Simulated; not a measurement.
**SrCl2: an energy map of one atom**

The task, for SrCl2: map the energy of atom 2 (Cl) over a plane.

Program: an electronic-structure code. Level of theory: DFT r2SCAN, scalar-relativistic, plane waves, PAW. These are calculated values, not measurements.

## 1. Starting point

Symmetry: Fm-3m, No. 225, cubic system. Conventional cell: a = 6.971 Å, b = 6.971 Å, c = 6.971 Å, α = 90.00°, β = 90.00°, γ = 90.00°. Sr (site symmetry m-3m) is surrounded by 8 Cl at 3.02 Å. Cl (site symmetry -43m) is surrounded by 4 Sr at 3.02 Å.

Coordinates:

```cif
data_structure
_symmetry_space_group_name_H-M 'P 1'
_symmetry_Int_Tables_number 1
_cell_length_a 4.9292
_cell_length_b 4.9292
_cell_length_c 4.9292
_cell_angle_alpha 60.000
_cell_angle_beta 60.000
_cell_angle_gamma 60.000
_cell_volume 84.69
loop_
_atom_site_label
_atom_site_type_symbol
_atom_site_fract_x
_atom_site_fract_y
_atom_site_fract_z
_atom_site_occupancy
Sr1 Sr 0.00000 0.00000 0.00000 1
Cl1 Cl 0.25000 0.25000 0.25000 1
Cl2 Cl 0.75000 0.75000 0.75000 1
```

No relaxation comes first: the listed cell is the starting point.

## 2. Zero of energy

The reference gives a free energy of -5730.7149 eV, pressure 0.39 GPa, largest force 0.000 eV/Å and gap on the mesh 5.98 eV. It was computed beforehand with the settings of the runs below.

## 3. The scan: an energy map of one atom

Atom 2 (Cl) is moved by p along (0.000, 1.000, 0.000) and q along (0.000, 0.000, 1.000) (Å), all else fixed; its images in the other cells move with it. Points alike by symmetry are run once.

## 4. Point p = -0.600, q = -0.600

Input file input.yaml:

```yaml
crystal:
  lattice:
    - [0.0, 3.4855, 3.4855]
    - [3.4855, 0.0, 3.4855]
    - [3.4855, 3.4855, 0.0]
  atoms:
    - { symbol: Sr, position: [0.0, 0.0, 0.0] }
    - { symbol: Cl, position: [0.07785827, 0.25, 0.25] }
    - { symbol: Cl, position: [0.75, 0.75, 0.75] }
basis:
  ecutwfc: 500
kpoints:
  mp_grid: { grid: [6, 6, 6] }
hamiltonian:
  xc: r2scan
scf:
  occupations: { method: gaussian, width: 0.05 }
output:
  forces: true
  stress: true
  eigenvalues: true
```

The run is started by

```console
$ dft run input.yaml --threads 1 --pin off --max-ram 2560MiB --backend cpu --events-out ev --progress --plain --runs-dir out
```

What it wrote, cut to the lines that bear on the results:

```text
Warning: RAYON_NUM_THREADS=1 ignored (pool sized by the plan → 1); use --threads N
[...]
Pseudopotentials: kind: paw
Pseudopotential: Sr, paw, valence charge 10, recommended cutoff 500 eV (meta_gga), Sr.paw
Pseudopotential: Cl, paw, valence charge 7, recommended cutoff 500 eV (meta_gga), Cl.paw
Functional definition: r2SCAN
[...]
Crystal: 3 atoms, lattice volume = 84.689 Å³
Basis set: ecut = 500 eV, 2109 PW (Γ), exchange–correlation on 144×144×144 points (64 copies of the dense FFT grid, shifted against one another)
Bands: 16, of which v1, the nominal top of the filled ones, is band 12 counted from 1 (11 counted from 0)
Symmetry: 2 space group operations
Space group: Cm (ITA 8), of the structure as read, at distance tolerance 4.4e-5 Å
k-points: 68 of 216 (time reversal used)
[...]
SCF iter   1: F=—  HF=-5729.217051 eV  |F-HF|=—  |Δ(HF+E_count)|=         —  Δρ=4.12e-3  dr2=8.07e-3  dr2_τ=1.80e-2  ethr=1.77e-3  ⟨swp⟩=8.5  Hψ=8294  notcnv=0
[...]
SCF iter   6: F=-5729.282152 eV  HF=-5729.282152 eV  |F-HF|=8.93e-9  |Δ(HF+E_count)|=   9.23e-8  Δρ=4.16e-6  dr2=1.60e-8  dr2_τ=2.58e-9  ethr=4.05e-10  ⟨swp⟩=5.2  Hψ=6264  notcnv=0
[...]
SCF converged after 6 iterations
Free energy (F): -5729.282152 eV
[...]
E sigma→0 (E₀):  -5729.282152 eV
Fermi energy:    5.723418 eV
[...]
--- Forces (eV/Å), atoms counted from 1 ---
  atom   1  Sr    -2.82211506    -1.88310055    -1.88310055
  atom   2  Cl     2.97412393     2.92696591     2.92696591
  atom   3  Cl    -0.15202307    -1.04396545    -1.04396545
[...]
--- Stress (GPa, compression-positive) ---
        8.346832       6.417807       6.417807
        6.417808       7.564670       1.869531
        6.417808       1.869531       7.564670
  P = ⅓ Tr σ = 7.8254 GPa (78.254 kbar)
--- Band table (eV; the first three rows and the last of 68) ---
  k-point 0: bands = ["-30.8516", "-12.9664", "-12.2800", "-12.2443", "-11.0462", "-9.8829", "0.0322", "0.6777", "1.0740", "1.9784", "2.3750", "2.9609", "8.3233", "9.6027", "10.0627", "11.8643"]
[...]
```

Wall time 25 s (1 thread of Arm Neoverse V1, shared host); peak memory 0.57 GiB.

## 5. p = -0.600, q = 0.000

input.yaml, as its differences from that of step 4:

```diff
@@ -7,3 +7,3 @@
     - { symbol: Sr, position: [0.0, 0.0, 0.0] }
-    - { symbol: Cl, position: [0.07785827, 0.25, 0.25] }
+    - { symbol: Cl, position: [0.163929135, 0.336070865, 0.163929135] }
     - { symbol: Cl, position: [0.75, 0.75, 0.75] }
```

The run is started by

```console
$ dft run input.yaml --threads 1 --pin off --max-ram 2560MiB --backend cpu --events-out ev --progress --plain --runs-dir out
```

What it wrote, cut to the lines that bear on the results:

```text
[...]
SCF converged after 6 iterations
Free energy (F): -5730.112204 eV
[...]
E sigma→0 (E₀):  -5730.112204 eV
Fermi energy:    5.824047 eV
[...]
--- Forces (eV/Å), atoms counted from 1 ---
  atom   1  Sr    -0.00000000    -0.85029561     0.00000000
  atom   2  Cl     0.00000000     2.22703568     0.00000000
  atom   3  Cl     0.00000000    -1.37676429    -0.00000000
[...]
--- Stress (GPa, compression-positive) ---
        2.557754      -0.000000       3.868553
        0.000000       5.822396       0.000000
        3.868553       0.000000       2.557754
  P = ⅓ Tr σ = 3.6460 GPa (36.460 kbar)
--- Band table (eV; the first three rows and the last of 46) ---
  k-point 0: bands = ["-30.9753", "-12.4458", "-12.4206", "-12.3834", "-11.2210", "-10.1361", "0.2658", "0.5997", "0.9427", "2.1466", "2.2821", "2.8548", "8.5092", "9.3473", "9.8813", "11.8498"]
[...]
```

Wall time 17 s (1 thread of Arm Neoverse V1, shared host); peak memory 0.55 GiB.

## 6. At p = -0.600, q = -0.300

input.yaml, as its differences from that of step 5:

```diff
@@ -7,3 +7,3 @@
     - { symbol: Sr, position: [0.0, 0.0, 0.0] }
-    - { symbol: Cl, position: [0.163929135, 0.336070865, 0.163929135] }
+    - { symbol: Cl, position: [0.1208937025, 0.2930354325, 0.2069645675] }
     - { symbol: Cl, position: [0.75, 0.75, 0.75] }
```

The run is started by

```console
$ dft run input.yaml --threads 1 --pin off --max-ram 2560MiB --backend cpu --events-out ev --progress --plain --runs-dir out
```

What it wrote, cut to the lines that bear on the results:

```text
[...]
SCF converged after 6 iterations
Free energy (F): -5729.914152 eV
[...]
E sigma→0 (E₀):  -5729.914152 eV
Fermi energy:    5.781671 eV
[...]
--- Forces (eV/Å), atoms counted from 1 ---
  atom   1  Sr    -1.23328049    -1.10800034    -0.97702831
  atom   2  Cl     1.31558988     2.40431211     1.34256372
  atom   3  Cl    -0.08235925    -1.29636401    -0.36559014
[...]
--- Stress (GPa, compression-positive) ---
        4.013716       2.721897       4.621991
        2.721897       6.215440       1.081865
        4.621991       1.081865       3.866126
  P = ⅓ Tr σ = 4.6984 GPa (46.984 kbar)
--- Band table (eV; the first three rows and the last of 112) ---
  k-point 0: bands = ["-30.9409", "-12.6236", "-12.3597", "-12.3391", "-11.1537", "-10.0740", "0.2218", "0.6022", "0.9685", "2.1181", "2.3223", "2.8436", "8.4592", "9.4408", "9.9080", "11.8947"]
[...]
```

Wall time 41 s (1 thread of Arm Neoverse V1, shared host); peak memory 0.61 GiB.

## 7. At p = -0.300, q = 0.000

input.yaml, as its differences from that of step 6:

```diff
@@ -7,3 +7,3 @@
     - { symbol: Sr, position: [0.0, 0.0, 0.0] }
-    - { symbol: Cl, position: [0.1208937025, 0.2930354325, 0.2069645675] }
+    - { symbol: Cl, position: [0.2069645675, 0.2930354325, 0.2069645675] }
     - { symbol: Cl, position: [0.75, 0.75, 0.75] }
```

The run is started by

```console
$ dft run input.yaml --threads 1 --pin off --max-ram 2560MiB --backend cpu --events-out ev --progress --plain --runs-dir out
```

What it wrote, cut to the lines that bear on the results:

```text
Warning: RAYON_NUM_THREADS=1 ignored (pool sized by the plan → 1); use --threads N
[...]
[... 4 set-up lines as earlier in the session ...]
[...]
Crystal: 3 atoms, lattice volume = 84.689 Å³
Basis set: ecut = 500 eV, 2109 PW (Γ), exchange–correlation on 144×144×144 points (64 copies of the dense FFT grid, shifted against one another)
Bands: 16, of which v1, the nominal top of the filled ones, is band 12 counted from 1 (11 counted from 0)
Symmetry: 4 space group operations
Space group: Imm2 (ITA 44), of the structure as read, at distance tolerance 4.4e-5 Å
k-points: 46 of 216 (time reversal used)
[...]
SCF iter   1: F=—  HF=-5730.527177 eV  |F-HF|=—  |Δ(HF+E_count)|=         —  Δρ=3.97e-3  dr2=7.73e-3  dr2_τ=8.67e-3  ethr=1.77e-3  ⟨swp⟩=9.7  Hψ=5498  notcnv=0
[...]
SCF iter   6: F=-5730.576052 eV  HF=-5730.576052 eV  |F-HF|=1.59e-9  |Δ(HF+E_count)|=   6.61e-8  Δρ=2.62e-6  dr2=5.08e-9  dr2_τ=1.71e-9  ethr=1.96e-10  ⟨swp⟩=5.2  Hψ=4173  notcnv=0
[...]
SCF converged after 6 iterations
Free energy (F): -5730.576052 eV
[...]
E sigma→0 (E₀):  -5730.576052 eV
Fermi energy:    5.753581 eV
[...]
--- Forces (eV/Å), atoms counted from 1 ---
  atom   1  Sr    -0.00000000    -0.44087392     0.00000000
  atom   2  Cl    -0.00000000     0.95107085     0.00000000
  atom   3  Cl     0.00000000    -0.51020269    -0.00000000
[...]
--- Stress (GPa, compression-positive) ---
        0.932528       0.000000       1.633667
        0.000000       1.702370       0.000000
        1.633667       0.000000       0.932528
  P = ⅓ Tr σ = 1.1891 GPa (11.891 kbar)
--- Band table (eV; the first three rows and the last of 46) ---
  k-point 0: bands = ["-31.0470", "-12.4505", "-12.4358", "-12.4317", "-11.1480", "-10.2261", "0.5116", "0.5333", "0.7362", "2.3350", "2.3760", "2.5102", "8.6677", "9.4206", "9.5655", "12.1412"]
[...]
```

Run time: 17 s. Hardware: 1 thread of Arm Neoverse V1, shared host; peak memory 0.55 GiB.

## 8. p = -0.300, q = -0.300

input.yaml, as its differences from that of step 7:

```diff
@@ -7,3 +7,3 @@
     - { symbol: Sr, position: [0.0, 0.0, 0.0] }
-    - { symbol: Cl, position: [0.2069645675, 0.2930354325, 0.2069645675] }
+    - { symbol: Cl, position: [0.163929135, 0.25, 0.25] }
     - { symbol: Cl, position: [0.75, 0.75, 0.75] }
@@ -21 +21,5 @@
   eigenvalues: true
+  write_density: true
+  write_potential: true
+  elf: true
+  volumetric_format: npy
```

The run is started by

```console
$ dft run input.yaml --threads 1 --pin off --max-ram 2560MiB --backend cpu --events-out ev --progress --plain --runs-dir out
```

What it wrote, cut to the lines that bear on the results:

```text
Warning: RAYON_NUM_THREADS=1 ignored (pool sized by the plan → 1); use --threads N
[...]
[... 4 set-up lines as earlier in the session ...]
[...]
Crystal: 3 atoms, lattice volume = 84.689 Å³
Basis set: ecut = 500 eV, 2109 PW (Γ), exchange–correlation on 144×144×144 points (64 copies of the dense FFT grid, shifted against one another)
Bands: 16, of which v1, the nominal top of the filled ones, is band 12 counted from 1 (11 counted from 0)
[... 2 set-up lines as earlier in the session ...]
k-points: 68 of 216 (time reversal used)
[...]
SCF iter   1: F=—  HF=-5730.371191 eV  |F-HF|=—  |Δ(HF+E_count)|=         —  Δρ=3.97e-3  dr2=7.66e-3  dr2_τ=9.63e-3  ethr=1.77e-3  ⟨swp⟩=10.1  Hψ=8199  notcnv=0
[...]
SCF iter   6: F=-5730.421482 eV  HF=-5730.421482 eV  |F-HF|=1.34e-9  |Δ(HF+E_count)|=   6.30e-8  Δρ=3.23e-6  dr2=6.82e-9  dr2_τ=1.82e-9  ethr=2.40e-10  ⟨swp⟩=9.8  Hψ=9297  notcnv=0
[...]
SCF converged after 6 iterations
Free energy (F): -5730.421482 eV
[...]
E sigma→0 (E₀):  -5730.421482 eV
Fermi energy:    5.724851 eV
[...]
--- Forces (eV/Å), atoms counted from 1 ---
  atom   1  Sr    -0.54590486    -0.57702773    -0.57702773
  atom   2  Cl     0.59016295     1.05432429     1.05432429
  atom   3  Cl    -0.04428457    -0.47731533    -0.47731533
[...]
--- Stress (GPa, compression-positive) ---
        1.710093       1.961230       1.961230
        1.961230       2.235200       0.666858
        1.961230       0.666858       2.235200
  P = ⅓ Tr σ = 2.0602 GPa (20.602 kbar)
--- Band table (eV; the first three rows and the last of 68) ---
  k-point 0: bands = ["-31.0182", "-12.5010", "-12.4179", "-12.3994", "-11.1404", "-10.1890", "0.4574", "0.5210", "0.7957", "2.2947", "2.3990", "2.5375", "8.6113", "9.4731", "9.6142", "12.0695"]
[...]
```

Wall time 33 s (1 thread of Arm Neoverse V1, shared host); peak memory 0.56 GiB.

The maps below are laid out on this run's own conventional cell (a, b, c = 8.538, 4.929, 4.929 Å).

Density in a lattice plane of the grid's cell (edges 8.54 and 4.93 Å, at 0.000 of the third edge), which holds Sr and Cl.

Ten even steps from ' ' (-0.15 e/Å³) to '@' (2.72 e/Å³):
```
@@##::      ....::....        ....      ..--%%@@
==..    ..::--++++--..                  ..--**##
..    ..::++**++**--..                  ....::..
      ::++++  ==++::                      ..    
    ..--**++**++::..                    ......  
    ..--++**==::..                  ..::::::..  
    ..::::::..                  ..::==++++--..  
    ........                  ..::++**++**--..  
....::::..                    ::++++  ++++::..  
==##**--..                  ..--**++**++::......
@@@@%%--..                  ..--++++==::....::##
--@@**::          ..        ....::::..    ::**@@
```
Columns run along the first of these edges and rows up along the second, over one cell in 24 and 12 even steps from the bottom left corner. Atoms in the plane (fractional): Sr at (0.00, 0.00), Cl at (0.25, 0.66), Cl at (0.75, 0.25).

ELF in the same plane.

Values, 6 rows by 12 columns:
```
0.86 0.12 0.60 0.87 0.86 0.74 0.03 0.20 0.23 0.01 0.53 0.87
0.03 0.49 0.86 0.15 0.86 0.60 0.01 0.01 0.00 0.01 0.04 0.05
0.04 0.74 0.88 0.88 0.66 0.06 0.00 0.01 0.17 0.74 0.87 0.73
0.03 0.12 0.20 0.13 0.01 0.00 0.00 0.32 0.83 0.71 0.83 0.67
0.85 0.86 0.45 0.01 0.02 0.04 0.03 0.72 0.82 0.69 0.85 0.08
0.00 0.86 0.08 0.27 0.64 0.46 0.04 0.67 0.83 0.76 0.06 0.85
```
Columns run along the first of these edges and rows up along the second, over one cell in 12 and 6 even steps from the bottom left corner. Atoms in the plane (fractional): Sr at (0.00, 0.00), Cl at (0.25, 0.66), Cl at (0.75, 0.25).

Both are smooth fields of the valence electrons: close to the nuclei they are not physical.

Maxima of ELF outside the ion cores: 0.89 in the shell around Cl, 0.9 Å from Cl.

## 9. The scan collected

Energy above the undisturbed cell in eV/cell; points alike by symmetry are filled in, and a dash was not computed:

```csv
p \ q,-0.600,-0.300,0.000,0.300,0.600
-0.600,1.433,0.801,0.603,0.801,1.433
-0.300,0.801,0.293,0.139,0.293,0.801
0.000,0.603,0.139,0.000,0.139,0.603
0.300,0.801,0.293,0.139,0.293,0.801
0.600,1.433,0.801,0.603,0.801,1.433
```

Pressure in GPa:

```csv
p \ q,-0.600,-0.300,0.000,0.300,0.600
-0.600,7.8,4.7,3.6,4.7,7.8
-0.300,4.7,2.1,1.2,2.1,4.7
0.000,3.6,1.2,0.4,1.2,3.6
0.300,4.7,2.1,1.2,2.1,4.7
0.600,7.8,4.7,3.6,4.7,7.8
```

Gap on the mesh in eV:

```
 p \ q  -0.600  -0.300  0.000  0.300  0.600
-0.600    5.20    5.36   5.37   5.36   5.20
-0.300    5.36    5.77   5.83   5.77   5.36
 0.000    5.37    5.83   5.98   5.83   5.37
 0.300    5.36    5.77   5.83   5.77   5.36
 0.600    5.20    5.36   5.37   5.36   5.20
```

## 10. Results

| quantity | value |
| --- | --- |
| highest point | 1.433 eV/cell at (p, q) = (-0.600, -0.600) |
| lowest point away from the origin | 0.139 eV/cell at (-0.300, 0.000) |

**Reading.** The undisturbed cell is the lowest computed point. The gap on the mesh runs from 5.20 to 5.98 eV over the map.

These are semilocal Kohn-Sham gaps, which aren't the measured quantity. Such gaps usually fall short of the measured ones.
